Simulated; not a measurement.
# Ba2CoWO6: a trial structure relaxed

Aim: relax Ba2CoWO6 from this start, structure reported for this formula (Fm-3m, No. 225), and see where it ends.

Program: an electronic-structure code. Level of theory: DFT PBE, scalar-relativistic, plane waves, PAW. These are calculated values, not measurements.

## 1. The system as given

Symmetry: Fm-3m, No. 225, cubic system. Conventional cell: a = 8.108 Å, b = 8.108 Å, c = 8.108 Å, α = 90.00°, β = 90.00°, γ = 90.00°. Around Ba (site symmetry -43m) lie 12 O at 2.87 Å. Co (site symmetry m-3m) is surrounded by 6 O at 2.13 Å. W (site symmetry m-3m) is surrounded by 6 O at 1.93 Å. O (site symmetry 4mm) is surrounded by 1 W at 1.93 Å and 1 Co at 2.13 Å.

As a file:

```xyz
10
Lattice="0.0000 4.0540 4.0540 4.0540 0.0000 4.0540 4.0540 4.0540 0.0000" Properties=species:S:1:pos:R:3 pbc="T T T"
Ba    2.0270    2.0270    2.0270
Ba    6.0810    6.0810    6.0810
Co    0.0000    0.0000    0.0000
W     4.0540    4.0540    4.0540
O     2.1283    4.0540    4.0540
O     4.0540    2.1283    4.0540
O     5.9796    4.0540    4.0540
O     4.0540    5.9796    4.0540
O     4.0540    4.0540    2.1283
O     4.0540    4.0540    5.9796
```

## 2. A first look at the start

File input.yaml:

```yaml
crystal:
  lattice:
    - [0.0, 4.05399, 4.05399]
    - [4.05399, 0.0, 4.05399]
    - [4.05399, 4.05399, 0.0]
  atoms:
    - { symbol: Ba, position: [0.25, 0.25, 0.25] }
    - { symbol: Ba, position: [0.75, 0.75, 0.75] }
    - { symbol: Co, position: [0.0, 0.0, 0.0], spin: 3.0 }
    - { symbol: W, position: [0.5, 0.5, 0.5] }
    - { symbol: O, position: [0.7375, 0.2625, 0.2625] }
    - { symbol: O, position: [0.2625, 0.7375, 0.2625] }
    - { symbol: O, position: [0.2625, 0.7375, 0.7375] }
    - { symbol: O, position: [0.7375, 0.2625, 0.7375] }
    - { symbol: O, position: [0.2625, 0.2625, 0.7375] }
    - { symbol: O, position: [0.7375, 0.7375, 0.2625] }
basis:
  ecutwfc: 420
kpoints:
  mp_grid: { grid: [4, 4, 4] }
hamiltonian:
  xc: pbe
scf:
  occupations: { method: gaussian, width: 0.1 }
  lower_state_search: "off"
output:
  forces: true
  stress: true
  eigenvalues: true
  populations: true
magnetization:
  spin_polarized: true
```

Command:

```bash
$ dft run input.yaml --threads 1 --pin off --max-ram 2560MiB --backend cpu --events-out ev --progress --plain --runs-dir out
```

Output (excerpt; [...] marks lines left out):

```text
[...]
SCF converged after 14 iterations
Magnetization: 3.0000 μB (45.0000 up, 42.0000 down)
Absolute magnetization: 3.1723 μB (∫|ρ↑−ρ↓|, with the PAW one-centre terms)
Spin contamination: 0.0358 ħ² per cell (⟨S²⟩ above its minimum at these occupations)
[...]
Free energy (F): -30822.791391 eV
[...]
E sigma→0 (E₀):  -30822.776234 eV
Entropy (-TS):   -0.030314 eV (-3.031 meV/atom)
Fermi energy:    12.063673 eV
[...]
--- Forces (eV/Å), atoms counted from 1 ---
  atom   1  Ba     0.00000000    -0.00000000     0.00000000
  atom   2  Ba     0.00000000     0.00000000     0.00000000
  atom   3  Co     0.00000000    -0.00000000    -0.00000000
  atom   4  W      0.00000000     0.00000000     0.00000000
  atom   5  O     -0.62352762     0.00000000     0.00000000
  atom   6  O     -0.00000000    -0.62352762    -0.00000000
  atom   7  O      0.62352762    -0.00000000    -0.00000000
  atom   8  O      0.00000000     0.62352762     0.00000000
[...]
--- Stress (GPa, compression-positive) ---
        3.351865       0.000000       0.000000
        0.000000       3.351865       0.000000
        0.000000      -0.000000       3.351865
  P = ⅓ Tr σ = 3.3519 GPa (33.519 kbar)
--- Band table (eV; the first three rows and the last of 16) ---
[...]
--- Löwdin populations: 10 sites ---
  site symbol       q [e]    m [muB]
     0     Ba      8.2498    -0.0020
     1     Ba      8.2498    -0.0020
     2     Co     15.8385     2.5548
     3      W     12.3605    -0.0482
     4      O      6.9145     0.0848
     5      O      6.9145     0.0848
     6      O      6.9145     0.0848
     7      O      6.9145     0.0848
     8      O      6.9145     0.0848
     9      O      6.9145     0.0848
  spilling = 0.009360 (of n_electrons = 87.000000)
```

It took 16 s on 1 thread of Arm Neoverse V2, shared host; peak memory 0.49 GiB.

Site by site:

```
atom  moment in the atom's sphere (μB)  Löwdin electrons
 Ba1                              0.00              8.25
 Ba2                              0.00              8.25
 Co3                              2.53             15.84
  W4                             -0.01             12.36
  O5                              0.07              6.91
  O6                              0.07              6.91
  O7                              0.07              6.91
  O8                              0.07              6.91
  O9                              0.07              6.91
 O10                              0.07              6.91
```

The Löwdin counts miss 0.82 of the 87 electrons, which the atomic orbitals do not span, so they are no charges.

The probe gives pressure 3.4 GPa, largest force 0.62 eV/Å, gap on this mesh none (metal). Stress or forces are large, so a loose relaxation on a coarse mesh comes first.

## 3. Rough relaxation on the coarse mesh

input.yaml: that of step 2 with these lines changed.

```diff
@@ -8,3 +8,3 @@
     - { symbol: Ba, position: [0.75, 0.75, 0.75] }
-    - { symbol: Co, position: [0.0, 0.0, 0.0], spin: 3.0 }
+    - { symbol: Co, position: [0.0, 0.0, 0.0], spin: 2.78 }
     - { symbol: W, position: [0.5, 0.5, 0.5] }
@@ -32 +32,6 @@
   spin_polarized: true
+relax:
+  adjacent_minimum: "off"
+  f_tol: 0.04
+  max_steps: 70
+  cell: { stress_tol: 0.4 }
```

Command:

```bash
$ dft run input.yaml --threads 1 --pin off --max-ram 2560MiB --backend cpu --events-out ev --progress --plain --runs-dir out
```

Output:

```text
Warning: RAYON_NUM_THREADS=1 ignored (pool sized by the plan → 1); use --threads N
Engine: dft, aarch64-unknown-linux-gnu
Pseudopotentials: kind: paw
Pseudopotential: Ba, paw, valence charge 10, recommended cutoff 420 eV (normal), Ba.paw
Pseudopotential: Co, paw, valence charge 17, recommended cutoff 420 eV (normal), Co.paw
Pseudopotential: W, paw, valence charge 14, recommended cutoff 420 eV (normal), W.paw
Pseudopotential: O, paw, valence charge 6, recommended cutoff 420 eV (normal), O.paw
Functional definition: PBE
  parameter kappa = 0.804
  parameter beta = 0.06672455060314922
  exchange = pbe_x(kappa = kappa, mu = beta*pi^2/3)
  correlation = pbe_c(beta = beta)
Crystal: 10 atoms, lattice volume = 133.253 Å³
Basis set: ecut = 420 eV, 2637 PW (Γ), exchange–correlation on 80×80×80 points (8 copies of the dense FFT grid, shifted against one another)
Bands: 55, of which v1, the nominal top of the filled ones, is band 44 counted from 1 (43 counted from 0)
Symmetry: 48 space group operations
Space group: Fm-3m (ITA 225), of the structure as read, at distance tolerance 5.1e-5 Å
Magnetic group: BNS 225.116 (UNI 1618), of the structure as read, at distance tolerance 5.1e-5 Å
k-points: 8 of 64
Non-local potential: Ba, projectors of the file, l = 0: 3, l = 1: 2, l = 2: 2, l = 3: 2
Non-local potential: Co, projectors of the file, l = 0: 3, l = 1: 2, l = 2: 3, l = 3: 1
Non-local potential: W, projectors of the file, l = 0: 3, l = 1: 2, l = 2: 2, l = 3: 1
Non-local potential: O, projectors of the file, l = 0: 2, l = 1: 2, l = 2: 1
PAW form: soft (Blöchl's): semilocal exchange-correlation on the pseudo side does not see the compensation charge
PAW one-centre angular grid: Ba, 194 points (default); XC on 64 Gauss nodes
PAW one-centre angular grid: Co, 590 points (default); XC on 64 Gauss nodes
PAW one-centre angular grid: W, 590 points (default); XC on 64 Gauss nodes
PAW one-centre angular grid: O, 110 points (default); XC on 64 Gauss nodes
Initial density: superposition of atomic densities (chi_scale 0.1, normalization cell, long waves kept (reshape's long-wave potential 0.01 eV rms))
Starting moments: Σ|m| = 2.78 μB on 1 of 10 sites
Initial wavefunctions: pseudopotential atomic-orbital guess
Functional: x = pbe(κ = 0.804, μ = 0.2195149727645171), c = pbe(β = 0.06672455060314922)
SCF iter   1: F=—  HF=-30836.826546 eV  |F-HF|=—  |Δ(HF+E_count)|=         —  Δρ=2.24e-1 (↑6.07e-2 ↓2.24e-1)  dr2=1.18e2  dr2_m=9.91e0  M=0.735 μB ∫|m|=0.764 μB  β_m=0.30  ethr=3.10e-3  ⟨swp⟩=11.1  Hψ=4656  notcnv=0
preconditioner: auto → Kerker (q_TF=auto, 2.541 Å⁻¹)  [metal: Δε(μ)=0.053 eV  Ē_g=12.355 eV  σ=0.100 eV  W_gap=0.29  n_scr=26 (ndim 8)  ℏωp=26.3 eV  f_vac=0.000  D(μ)=8.46/eV (n_scr^D=88)]
spin=Collinear: Kerker preconditioning applied to the charge; magnetization (m = ρ↑ − ρ↓) channel mixes plain (no charge-response kernel on spin).
SCF iter   2: F=—  HF=-30827.788125 eV  |F-HF|=—  |Δ(HF+E_count)|=    9.04e0  Δρ=7.17e-2 (↑5.55e-2 ↓7.17e-2)  dr2=1.94e1  dr2_m=2.48e-1  M=3.000 μB ∫|m|=3.162 μB  β_m=0.30  ethr=3.10e-3  ⟨swp⟩=4.0  Hψ=2297  notcnv=0  defer=55
SCF iter   3: F=—  HF=-30824.740909 eV  |F-HF|=—  |Δ(HF+E_count)|=    3.05e0  Δρ=3.17e-2 (↑2.74e-2 ↓3.17e-2)  dr2=8.62e0  dr2_m=7.21e-2  M=3.000 μB ∫|m|=3.056 μB  β_m=0.30  ethr=3.10e-3  ⟨swp⟩=3.1  Hψ=2024  notcnv=0  defer=69
SCF iter   4: F=—  HF=-30823.389173 eV  |F-HF|=—  |Δ(HF+E_count)|=    1.35e0  Δρ=2.69e-2 (↑2.35e-2 ↓2.69e-2)  dr2=2.52e0  dr2_m=4.71e-2  M=2.999 μB ∫|m|=3.060 μB  β_m=0.30  ethr=3.10e-3  ⟨swp⟩=4.4  Hψ=2547  notcnv=0  defer=75
SCF iter   5: F=—  HF=-30823.142550 eV  |F-HF|=—  |Δ(HF+E_count)|=   2.47e-1  Δρ=3.13e-2 (↑1.40e-2 ↓3.13e-2)  dr2=2.01e0  dr2_m=1.41e-1  M=3.000 μB ∫|m|=3.230 μB  β_m=0.30  ethr=2.89e-3  ⟨swp⟩=3.2  Hψ=1855  notcnv=0  defer=73
SCF iter   6: F=—  HF=-30822.841601 eV  |F-HF|=—  |Δ(HF+E_count)|=   3.01e-1  Δρ=1.30e-2 (↑6.54e-3 ↓1.30e-2)  dr2=3.67e-1  dr2_m=4.91e-2  M=3.000 μB ∫|m|=3.188 μB  β_m=0.30  ethr=2.31e-3  ⟨swp⟩=3.1  Hψ=1744  notcnv=0  defer=77
SCF iter   7: F=—  HF=-30822.781668 eV  |F-HF|=—  |Δ(HF+E_count)|=   5.99e-2  Δρ=6.62e-3 (↑5.57e-3 ↓6.62e-3)  dr2=1.19e-1  dr2_m=7.82e-3  M=3.000 μB ∫|m|=3.119 μB  β_m=0.30  ethr=4.21e-4  ⟨swp⟩=2.9  Hψ=1445  notcnv=0  defer=77
Mixer restart at iter 7: flushing history
spin-set hold released at iteration 7 (the charge has settled, or the pull on large starting moments outlasts its swing): the magnetisation degrees of freedom join the quasi-Newton model from the next iteration; the mixer history was flushed
SCF iter   8: F=—  HF=-30822.785093 eV  |F-HF|=—  |Δ(HF+E_count)|=   3.42e-3  Δρ=2.88e-3 (↑2.88e-3 ↓2.28e-3)  dr2=1.58e-2  dr2_m=3.84e-3  M=3.000 μB ∫|m|=3.139 μB  β_m=0.42  ethr=1.37e-4  ⟨swp⟩=2.0  Hψ=1294  notcnv=0  defer=77
SCF iter   9: F=—  HF=-30822.791317 eV  |F-HF|=—  |Δ(HF+E_count)|=   6.22e-3  Δρ=2.19e-3 (↑2.07e-3 ↓2.19e-3)  dr2=1.48e-2  dr2_m=1.01e-3  M=3.000 μB ∫|m|=3.145 μB  β_m=0.46  ethr=1.82e-5  ⟨swp⟩=2.0  Hψ=1493  notcnv=0  defer=77
SCF iter  10: F=—  HF=-30822.791233 eV  |F-HF|=—  |Δ(HF+E_count)|=   8.37e-5  Δρ=6.28e-4 (↑3.80e-4 ↓6.28e-4)  dr2=4.65e-4  dr2_m=1.55e-4  M=3.000 μB ∫|m|=3.163 μB  β_m=0.68  ethr=1.70e-5  ⟨swp⟩=2.0  Hψ=1455  notcnv=0  defer=77
SCF iter  11: F=—  HF=-30822.791400 eV  |F-HF|=—  |Δ(HF+E_count)|=   1.67e-4  Δρ=4.76e-4 (↑1.36e-4 ↓4.76e-4)  dr2=4.52e-4  dr2_m=4.47e-5  M=3.000 μB ∫|m|=3.168 μB  β_m=0.83  ethr=5.34e-7  ⟨swp⟩=2.8  Hψ=1513  notcnv=0  defer=77
SCF iter  12: F=—  HF=-30822.791387 eV  |F-HF|=—  |Δ(HF+E_count)|=   1.29e-5  Δρ=1.55e-4 (↑1.11e-4 ↓1.55e-4)  dr2=9.89e-5  dr2_m=2.17e-6  M=3.000 μB ∫|m|=3.168 μB  β_m=0.81  ethr=5.19e-7  ⟨swp⟩=2.0  Hψ=1106  notcnv=0  defer=77
SCF iter  13: F=—  HF=-30822.791392 eV  |F-HF|=—  |Δ(HF+E_count)|=   5.17e-6  Δρ=5.13e-5 (↑2.44e-5 ↓5.13e-5)  dr2=6.95e-6  dr2_m=9.92e-7  M=3.000 μB ∫|m|=3.168 μB  β_m=0.90  ethr=1.14e-7  ⟨swp⟩=2.0  Hψ=1389  notcnv=0  defer=77
SCF iter  14: F=—  HF=-30822.791391 eV  |F-HF|=—  |Δ(HF+E_count)|=   8.15e-7  Δρ=1.49e-5 (↑1.12e-5 ↓1.49e-5)  dr2=7.89e-7  dr2_m=6.96e-9  M=3.000 μB ∫|m|=3.168 μB  β_m=0.90  ethr=7.99e-9  ⟨swp⟩=2.1  Hψ=1333  notcnv=0  defer=77
SCF iter  15: F=-30822.791391 eV  HF=-30822.791391 eV  |F-HF|=1.58e-8  |Δ(HF+E_count)|=   2.33e-7  Δρ=4.01e-6 (↑2.27e-6 ↓4.01e-6)  dr2=3.77e-8  dr2_m=4.18e-9  M=3.000 μB ∫|m|=3.168 μB  ethr=1.15e-10  ⟨swp⟩=17.6  Hψ=5879  notcnv=0
SCF 1 converged in 15 iterations: F = -30822.791391 eV  dr2 = 3.77e-8
relax step   1: F+E_penalty+E_count = -30822.79139111 eV  Δ(F+E_penalty+E_count) = +0.000e0 eV  max|allowed force component| = 6.235e-1 eV/Å  Δτ_max = 0.0000 Å  P = +3.352 GPa  Ω = 133.253 Å³  (15 SCF iters, dr2 threshold 1.00e-7 eV, accepted)
[... 17 lines left out ...]
relax step   2: F+E_penalty+E_count = -30822.82219163 eV  Δ(F+E_penalty+E_count) = -3.080e-2 eV  max|allowed force component| = 2.422e-3 eV/Å  Δτ_max = 0.0112 Å  P = -0.803 GPa  Ω = 135.619 Å³  energy of the carried Pulay correction = -8.050e-3 eV  (8 SCF iters, dr2 threshold 1.00e-6 eV, accepted)
[... 11 lines left out ...]
relax step   3: F+E_penalty+E_count = -30822.82625459 eV  Δ(F+E_penalty+E_count) = -4.063e-3 eV  max|allowed force component| = 2.277e-2 eV/Å  Δτ_max = 0.0012 Å  P = -0.128 GPa  Ω = 134.988 Å³  energy of the carried Pulay correction = -5.918e-3 eV  (6 SCF iters, dr2 threshold 1.00e-6 eV, accepted)
[... 10 lines left out ...]
relax step   4: F+E_penalty+E_count = -30822.83232677 eV  Δ(F+E_penalty+E_count) = -6.072e-3 eV  max|allowed force component| = 2.284e-2 eV/Å  Δτ_max = 0.0000 Å  P = -0.047 GPa  Ω = 134.988 Å³  stress off target by 4.73e-2 GPa  SCF on the basis re-selected at this cell (its energy is not comparable with the rows above)  (5 SCF iters)
basis re-selected at this cell: Δ(F+E_penalty+E_count) = -6.072e-3 eV, ΔP = +0.081 GPa vs the last step (what re-selecting the basis moved, of the pressure what is left beyond the Pulay correction that the steps carried, after the strain that the cell walked since its last selection, with what the two solves' SCF thresholds leave and, on support functions, any second-order correction that the steps lacked; it is no measure of the basis error at this ecutwfc). This SCF's stress stands 4.73e-2 GPa from its target on what of the cell is left free (relax.cell.stress_tol is 4.00e-1 GPa) and its largest allowed force component is 2.28e-2 eV/Å (relax.f_tol is 4.00e-2 eV/Å): within both
SCF converged after 5 iterations
Magnetization: 3.0000 μB (45.0000 up, 42.0000 down)
Absolute magnetization: 3.1856 μB (∫|ρ↑−ρ↓|, with the PAW one-centre terms)
Spin contamination: 0.0407 ħ² per cell (⟨S²⟩ above its minimum at these occupations)
Per-site moments (μB) at R_I (Å): [(-0.0030068269947678447, 1.1881551632847787), (-0.0030068269947681058, 1.1881551632847778), (2.5330430595904505, 0.8766010668636345), (-0.014803674635730436, 0.8028956250059388), (0.068231818588777, 0.8028956250059393), (0.06823181858877707, 0.8028956250059393), (0.06823181858877701, 0.8028956250059388), (0.06823181858877705, 0.8028956250059388), (0.06823181858877701, 0.8028956250059393), (0.06823181858877711, 0.8028956250059388)]
Free energy (F): -30822.832327 eV
Harris-Foulkes:  -30822.832327 eV  (|F-HF|=3.07e-9)
Internal energy: -30822.802012 eV  (E = F + TS)
E sigma→0 (E₀):  -30822.817169 eV
Entropy (-TS):   -0.030315 eV (-3.031 meV/atom)
Fermi energy:    11.865624 eV
--- Per-component energies (eV) ---
  E_band       = -518.082332
  E_kinetic    = 2279.972942
  E_local      = -7545.895592  (includes V_loc(G=0)·N_el)
  E_nonlocal   = 862.841583
  E_hartree    = 3031.001467
  E_xc         = -1204.223632
  E_vxc        = -1279.193037  (∫ρ·V_xc dr)
  E_paw        = -21477.508938  (= ΣΔE_a)
  E_vpaw       = -897.823983  (= ΣTr[D̂ρ^β])
  E_aug_tail   = 0.014348  (compensation charges beyond the density's cutoff)
  E_ewald      = -6769.004189
  E_smearing   = -0.030315  (= −TS)
  E_closure    = 0.000000  (closes the sum)
  Σ components = -30822.832327   (vs F -30822.832327, Δ=0.00e0)
--- Forces (eV/Å), atoms counted from 1 ---
  atom   1  Ba    -0.00000000    -0.00000000    -0.00000000
  atom   2  Ba     0.00000000     0.00000000     0.00000000
  atom   3  Co    -0.00000000    -0.00000000    -0.00000000
  atom   4  W     -0.00000000     0.00000000    -0.00000000
  atom   5  O     -0.02284483    -0.00000000     0.00000000
  atom   6  O     -0.00000000    -0.02284483    -0.00000000
  atom   7  O      0.02284483     0.00000000     0.00000000
  atom   8  O      0.00000000     0.02284483     0.00000000
  atom   9  O     -0.00000000     0.00000000    -0.02284483
  atom  10  O      0.00000000     0.00000000     0.02284483
  max |Σ_I F_I| component: 2.54e-17 eV/Å
--- Stress (GPa, compression-positive) ---
       -0.047323       0.000000       0.000000
       -0.000000      -0.047323       0.000000
       -0.000000      -0.000000      -0.047323
  P = ⅓ Tr σ = -0.0473 GPa (-0.473 kbar)
--- Band table (eV; the first three rows and the last of 16) ---
  k-point 0 ↑: bands = ["-84.9720", "-63.9510", "-48.2355", "-48.2355", "-48.2355", "-28.1878", "-28.1878", "-28.1878", "-14.6072", "-14.3965", "-7.0232", "-6.3310", "-6.3310", "-5.8481", "-5.8481", "-5.8481", "-0.4035", "-0.4035", "-0.4035", "0.2255", "0.2255", "0.2255", "4.7814", "5.5111", "5.5111", "7.0177", "7.0177", "7.0177", "7.6737", "7.6737", "7.6737", "9.0276", "9.0276", "9.0276", "9.3523", "9.3523", "9.3523", "9.7893", "9.7893", "9.7893", "9.9788", "9.9788", "10.1039", "10.1039", "10.1039", "13.7380", "13.7380", "13.7380", "15.3235", "15.3235", "16.4243", "16.7543", "16.7543", "16.7543", "18.7220"]
[... 3 lines left out ...]
--- Relaxed structure (3 steps of the walk, 3 accepted, 1 SCFs on fresh bases) ---
  F+E_penalty+E_count = -30822.83232677 eV   max|allowed force component| = 2.284e-2 eV/Å   (the final SCF, on the basis selected at the relaxed cell)
  cell:  # Å, volume = 134.9881 Å³
    - [2.866146768503769e-34, 4.071507131805027, 4.071507131805027]
    - [4.071507131805027, 1.7833802115134561e-34, 4.071507131805027]
    - [4.071507131805027, 4.071507131805027, 5.159064183306785e-34]
  atoms:
    - { symbol: Ba, position: [0.25, 0.25, 0.25] }
    - { symbol: Ba, position: [0.7499999999999999, 0.7499999999999999, 0.7499999999999999] }
    - { symbol: Co, position: [-1.230227502641441e-19, -1.6046445686626534e-20, 5.3488152288771724e-21] }
    - { symbol: W, position: [0.5, 0.5, 0.5] }
    - { symbol: O, position: [0.7390286414057108, 0.2609713585942894, 0.2609713585942893] }
    - { symbol: O, position: [0.2609713585942894, 0.7390286414057108, 0.2609713585942893] }
    - { symbol: O, position: [0.26097135859428966, 0.7390286414057106, 0.7390286414057105] }
    - { symbol: O, position: [0.7390286414057106, 0.26097135859428966, 0.7390286414057105] }
    - { symbol: O, position: [0.2609713585942894, 0.2609713585942894, 0.7390286414057108] }
    - { symbol: O, position: [0.7390286414057106, 0.7390286414057106, 0.26097135859428966] }
--- Löwdin populations: 10 sites ---
  site symbol       q [e]    m [muB]
     0     Ba      8.2512    -0.0019
     1     Ba      8.2512    -0.0019
     2     Co     15.8306     2.5588
     3      W     12.3666    -0.0552
     4      O      6.9151     0.0852
     5      O      6.9151     0.0852
     6      O      6.9151     0.0852
     7      O      6.9151     0.0852
     8      O      6.9151     0.0852
     9      O      6.9151     0.0852
  spilling = 0.009311 (of n_electrons = 87.000000)
```

Run time: 47 s. Hardware: 1 thread of Arm Neoverse V2, shared host; peak memory 0.51 GiB.

Step by step:

| step | E - E(step 1) (eV/cell) | largest force component (eV/Å) | pressure (GPa) | volume (Å³) |
| --- | --- | --- | --- | --- |
| 1 | 0.0000 | 0.6235 | 3.35 | 133.25 |
| 2 | -0.0308 | 0.0024 | -0.80 | 135.62 |
| 3 | -0.0349 | 0.0228 | -0.13 | 134.99 |
| 4 | -0.0409 | 0.0228 | -0.05 | 134.99 |

Step 1 is the start. Step 4 repeats the geometry before it on a plane-wave basis chosen anew for that cell, so its energy need not be comparable with the rows above.

Lengths and angles in the start's conventional setting:

|  | before | after | change |
| --- | --- | --- | --- |
| a (Å) | 8.108 | 8.143 | +0.4 % |
| b (Å) | 8.108 | 8.143 | +0.4 % |
| c (Å) | 8.108 | 8.143 | +0.4 % |
| volume (Å³/atom) | 13.33 | 13.50 | +1.3 % |
| shortest distance (Å) | 1.926 | 1.946 | +1.1 % |
| space group (0.01 Å) | Fm-3m | Fm-3m | same |

The run keeps the 48 symmetry operations of the start, so it could not have lowered the symmetry.

By site:

```
atom  moment in the atom's sphere (μB)  Löwdin electrons
 Ba1                              0.00              8.25
 Ba2                              0.00              8.25
 Co3                              2.53             15.83
  W4                             -0.01             12.37
  O5                              0.07              6.92
  O6                              0.07              6.92
  O7                              0.07              6.92
  O8                              0.07              6.92
  O9                              0.07              6.92
 O10                              0.07              6.92
```

The Löwdin counts miss 0.81 of the 87 electrons, which the atomic orbitals do not span, so they are no charges.

(Continued in part 2 of 2.)
